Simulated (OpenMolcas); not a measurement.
**Ce³⁺ among point charges: CASSCF and CASPT2 levels and susceptibility**

Aim: the splitting of the states of Ce³⁺ in the field of 8 point charges, its lowest levels with spin-orbit coupling and its magnetic susceptibility.

Program: OpenMolcas 26.06. Level of theory: state-averaged CASSCF and CASPT2, spin-orbit coupling by RASSI with atomic mean-field integrals. These are calculated values, not measurements, unless marked.

### Step 1. The system

* Species: Ce³⁺ (cerium, Z = 58, 55 electrons)
* Basis: ANO-RCC-VDZP [7s6p4d2f1g], 68 functions
* Scalar Hamiltonian: DKH2, point nucleus
* Inactive shells: 1s 2s 2p 3s 3p 3d 4s 4p 4d 5s 5p
* Active space: 1 electron in 7 orbitals (4f)
* Some configurations of this space: 4f
* Orbitals: optimised for the highest spin of each parity, averaged over all roots

The outer shells:

4f
```
4f [↑ ][  ][  ][  ][  ][  ][  ]
```

The ion sits among 8 point charges of -1.5 e arranged as a cube (Oh), 3.34 Å from the ion.

The work runs as a chain of OpenMolcas steps in one folder; each step below is one input file. Labels, J, g values, rates, χT and fits are worked out afterwards by a script from the matrices that RASSI stores. The input lists half of the charges; inversion (Group=XYZ) makes the rest.

### Step 2. One- and two-electron integrals

Input file a.inp:

```
&GATEWAY
Coord
1

Ce 0.0 0.0 0.0
Basis=ANO-RCC-VDZP
Group=XYZ
NoMove
AngMom=0.0 0.0 0.0
AMFI
XField
4 Angstrom 0
1.928350 1.928350 1.928350 -1.500000
1.928350 1.928350 -1.928350 -1.500000
1.928350 -1.928350 1.928350 -1.500000
1.928350 -1.928350 -1.928350 -1.500000
&SEWARD
```

The log of the run:

```text
Basis set label: CE.ANO-RCC...7S6P4D2F1G.

      Electronic valence basis set:
      ------------------
      Associated Effective Charge  58.000000 au
      Associated Actual Charge     58.000000 au
      Nuclear Model: Point charge

      Shell  nPrim  nBasis  Cartesian Spherical Contaminant
         s      25       7        X
         p      22       6        X
         d      15       4                 X
         f      11       2                 X
         g       4       1                 X
                  Relativistic Douglas-Kroll-Hess integrals:
                    - DKH order of Hamiltonian: 2
                    - DKH order of Properties : 0
                  Atomic mean-field integrals
```

### Step 3. Reference wave functions, doublets of odd parity, 7 roots

Input file a.inp:

```
&RASSCF
FileOrb=start.orb
Symmetry=2
Spin=2
nActEl=1 0 0
Inactive=15 12
Ras2=0 7
CIRoot=7 7 1
SDav=7
CIMx=300
Iter=120 100
PrWF=0.3
OrbListing=Nothing
MaxOrb=0
>>> COPY $Project.JobIph JOB001
```

start.orb holds the contracted functions of the basis, ordered by shell, or the orbitals of the step before.

The log of the run, shortened:

```text
[...]
      Number of active orbitals                  7
[...]
      Spin quantum number                      0.5
[...]
      Active orbitals                            0   7
[...]
      Number of CSFs                             7
      Number of root(s) required                 7
[...]
      Convergence after  9 iterations
[...]
      Natural orbitals and occupation numbers for root  1
      sym 2:   0.000000   0.000000   0.000000   0.000000  -0.000000   0.000000   1.000000
      Natural orbitals and occupation numbers for root  2
      sym 2:   0.000000   0.000000   1.000000   0.000000  -0.000000   0.000000   0.000000
      Natural orbitals and occupation numbers for root  3
      sym 2:   0.000000   0.000000   0.000000   1.000000   0.000000  -0.000000   0.000000
::    RASSCF root number  1 Total energy:  -8857.75301417
::    RASSCF root number  2 Total energy:  -8857.75301417
::    RASSCF root number  3 Total energy:  -8857.75301417
::    RASSCF root number  4 Total energy:  -8857.75267045
::    RASSCF root number  5 Total energy:  -8857.75267045
::    RASSCF root number  6 Total energy:  -8857.75267045
::    RASSCF root number  7 Total energy:  -8857.75192134
```

### Step 4. RASSI: spin-orbit coupling between the states

Input file a.inp:

```
&RASSI
NrOfJobIphs=1 7
1 2 3 4 5 6 7
IphNames
JOB001
EJob
SpinOrbit
DIPRint=1.0
SOCoupling=1000.0
Subsets=2
Property=9
'ANGMOM' 1 'ANGMOM' 2 'ANGMOM' 3 'MLTPL  1' 1 'MLTPL  1' 2 'MLTPL  1' 3
'AMFI' 1 'AMFI' 2 'AMFI' 3
SOProperty=3
'ANGMOM' 1 'ANGMOM' 2 'ANGMOM' 3
```

The log of the run, shortened:

```text
SPIN-FREE ENERGIES:
  (Shifted by EMIN (a.u.) =      -8857.7530141699)
 SF State       Relative EMIN(au)   Rel lowest level(eV)    D:o, cm**(-1)      L_eff
     1             0.0000000000        0.0000000000              0.0000         3.0
     2             0.0000000000        0.0000000000              0.0000         3.0
     3             0.0000000000        0.0000000000              0.0000         3.0
     4             0.0003437166        0.0093530039             75.4371         3.0
     5             0.0003437166        0.0093530039             75.4371         3.0
     6             0.0003437166        0.0093530039             75.4371         3.0
     7             0.0010928261        0.0297373127            239.8476         3.0
     Dipole printing threshold changed to   1.00000000E+00
Eigenvalues of complex Hamiltonian:
   -----------------------------------
  (Shifted by EMIN (a.u.) =      -8857.7530141699)
 SO State       Relative EMIN(au)   Rel lowest level(eV)    D:o, cm**(-1)     J-value
     1            -0.0061961247        0.0000000007              0.0000         2.3
     2            -0.0061961247        0.0000000000              0.0000         1.6
     3            -0.0061961247        0.0000000000              0.0000         1.6
     4            -0.0061961247        0.0000000007              0.0000         2.3
     5            -0.0056777595        0.0141054359            113.7680         2.0
     6            -0.0056777595        0.0141054359            113.7680         2.0
     7             0.0047350300        0.2974518741           2399.1112         2.8
     8             0.0047350300        0.2974518741           2399.1112         2.8
     9             0.0049624302        0.3036397476           2449.0197         2.6
    10             0.0049624302        0.3036397476           2449.0197         2.6
    11             0.0049624302        0.3036397483           2449.0197         3.0
[...]
```

These steps: 1.5 s of run time, 1 thread, shared host.

Spin-free states, with their symmetry labels:

| state | degeneracy | E (cm-1) | free-ion L (%) |
| --- | --- | --- | --- |
| 2T1 | 3 | 0 | F (100) |
| 2T2 | 3 | 75 | F (100) |
| 2A2 | 1 | 240 | F (100) |

With spin-orbit coupling:

```json
{"E (cm-1)": "0.0", "Degeneracy": "4", "Label": "Γ8", "2S+1": "2", "J": "2.50", "abs mJ (%)": "1/2 (50)", "g": ""}
{"E (cm-1)": "113.8", "Degeneracy": "2", "Label": "Γ7", "2S+1": "2", "J": "2.50", "abs mJ (%)": "3/2 (83)", "g": "1.47 1.47 1.47"}
{"E (cm-1)": "2399", "Degeneracy": "2", "Label": "Γ6", "2S+1": "2", "J": "3.50", "abs mJ (%)": "1/2 (58)", "g": "2.67 2.67 2.67"}
{"E (cm-1)": "2449", "Degeneracy": "4", "Label": "Γ8", "2S+1": "2", "J": "3.50", "abs mJ (%)": "3/2 (37)", "g": ""}
{"E (cm-1)": "2574", "Degeneracy": "2", "Label": "Γ7", "2S+1": "2", "J": "3.50", "abs mJ (%)": "5/2 (75)", "g": "3.47 3.47 3.47"}
```

Principal g values are given for doublets only; a zero marks a field direction without first-order Zeeman splitting.

Powder χT (cm³ K/mol): 0.50 at 2 K, 0.51 at 5 K, 0.53 at 10 K, 0.57 at 20 K, 0.67 at 50 K, 0.75 at 100 K, 0.78 at 150 K, 0.79 at 200 K, 0.80 at 250 K, 0.80 at 300 K.

Stevens parameters of the J = 5/2 multiplet, 114 cm⁻¹ wide (cm⁻¹): B40 = -3.159e-01, B44 = -1.581e+00.

Orbitals of the lowest block (energies include the constant potential of the surroundings):

```
shell     space  energy (hartree)  mean occupation  ⟨r²⟩ (bohr²)
   1s  inactive        -1491.1416            2.000      0.000786
   2s  inactive         -241.9977            2.000        0.0130
   2p  inactive         -216.7276            6.000        0.0104
   3s  inactive          -53.0114            2.000        0.0879
   3p  inactive          -44.7467            6.000        0.0879
   3d  inactive          -32.8538           10.000        0.0753
   4s  inactive          -10.6291            2.000         0.457
   4p  inactive           -7.8181            6.000         0.515
   4d  inactive           -3.6142           10.000         0.643
   4f      RAS2                              1.000          1.32
   5s  inactive           -0.8114            2.000          2.60
   5p  inactive           -0.0007            6.000          3.36
```

### Step 5. CASPT2: IPEA 0.25, imaginary shift 0.1 (closed shells correlated: 5s 5p)

Input file a.inp:

```
>>> COPY JOB001 $Project.JobIph
&CASPT2
Multistate=7 1 2 3 4 5 6 7
NoMult
Frozen=14 9
IPEA=0.25
Imaginary=0.1
MaxIter=60
WThr=0.0 0.3 0.05
PrWF=0.5
NoMix
```

The log of the run:

```text
Orbital specifications:
      -----------------------

      Symmetry species                           1   2
                                                ag  au
      Frozen orbitals                           14   9
      Inactive orbitals                          1   3
      Active orbitals                            0   7
      Secondary orbitals                        21  13
      Deleted orbitals                           0   0
      Number of basis functions                 36  32
Type of calculation                        SS-CASPT2
      Fock operator                              state-specific
      IPEA shift                                 0.25
      Real shift                                 0.00
      Imaginary shift                            0.10
      The input orbitals will be transformed to quasi-canonical
Reference energy:       -8857.7530141699
      E2 (Non-variational):      -0.1706092957
      Shift correction:          -0.0001765489
      E2 (Variational):          -0.1707858446
      Total energy:           -8857.9238000145
      Residual norm:              0.0000005602
      Reference weight:           0.94958
      Contributions to the CASPT2 correlation energy
      Active & Virtual Only:         -0.0000000000
      One Inactive Excited:          -0.0255446413
      Two Inactive Excited:          -0.1450646544
Reference energy:       -8857.7530141699
      E2 (Non-variational):      -0.1706094019
      Shift correction:          -0.0001765502
      E2 (Variational):          -0.1707859521
      Total energy:           -8857.9238001220
      Residual norm:              0.0000005602
      Reference weight:           0.94958
      Contributions to the CASPT2 correlation energy
      Active & Virtual Only:         -0.0000000000
      One Inactive Excited:          -0.0255447881
      Two Inactive Excited:          -0.1450646138
::    CASPT2 Root  1     Total energy:  -8857.92380001
::    CASPT2 Root  2     Total energy:  -8857.92380012
::    CASPT2 Root  3     Total energy:  -8857.92390764
::    CASPT2 Root  4     Total energy:  -8857.92372507
::    CASPT2 Root  5     Total energy:  -8857.92370751
::    CASPT2 Root  6     Total energy:  -8857.92364586
::    CASPT2 Root  7     Total energy:  -8857.92180658
```

Time for this run: 1 s (1 thread, shared host).

SS-CASPT2: lowest energy less the reference's lowest, -0.1708 hartree; reference weights 0.949 to 0.950.

Spin-free states, with their symmetry labels:

```
state  degeneracy  E (cm-1)  free-ion L (%)
  2T1           3         0         F (100)
  2T2           3        31         F (100)
  2A2           1       445         F (100)
```

With spin-orbit coupling:

```tsv
E (cm-1)	Degeneracy	Label	2S+1	J	abs mJ (%)	g
0	4	Γ8	2	2.50	1/2 (50)	
180	2	Γ7	2	2.51	3/2 (83)	1.50 1.50 1.50
2410	2	Γ6	2	3.50	1/2 (58)	2.67 2.67 2.67
2440	4	Γ8	2	3.50	3/2 (37)	
2700	2	Γ7	2	3.49	5/2 (75)	3.50 3.50 3.50
```

Powder χT (cm³ K/mol): 0.50 at 2 K, 0.51 at 5 K, 0.52 at 10 K, 0.54 at 20 K, 0.61 at 50 K, 0.70 at 100 K, 0.74 at 150 K, 0.77 at 200 K, 0.78 at 250 K, 0.79 at 300 K.

### Step 6. The methods side by side

A. CASSCF
B. SS-CASPT2, IPEA 0.25, imaginary shift 0.1 (closed shells correlated: 5s 5p)

| method | ground state | first state of that spin (cm-1) | first gap with spin-orbit (cm-1) | χT at 300 K |
| --- | --- | --- | --- | --- |
| A | 2T1 | 2T2 75.44 | 113.8 | 0.80 |
| B | 2T1 | 2T2 31.41 | 178.0 | 0.79 |

### Step 7. What came out

| quantity | value |
| --- | --- |
| method | SS-CASPT2, IPEA 0.25, imaginary shift 0.1 (closed shells correlated: 5s 5p) |
| spin-free ground state | 2T1, 3-fold in its orbital part |
| first state of the same spin within the active space | 2T2 at 31.4 cm⁻¹ |
| lowest level | 4-fold Γ8 |
| next level | 178.0 cm⁻¹ |
| χT at 300 K | 0.79 cm³ K/mol |
| effective moment at 300 K | 2.51 μB |

Cost by method:

```csv
method,time of its own steps,time with the reference
A. CASSCF,1.5 s,1.5 s
"B. SS-CASPT2, IPEA 0.25, imaginary shift 0.1, +5s 5p",1 s,2.5 s
```

Times are of one thread on a shared host.

What this shows: The spin-free ground state (2T1) comes to 100 % from free-ion F terms and keeps the highest spin of the shell. CASPT2 does not keep the components of a term degenerate, and the means are used. This is an electrostatic model: the charges have no orbitals.

Of two timed runs behind this, the shorter took 1 s of wall time and the longer 1.5 s, on one thread (processor not recorded).
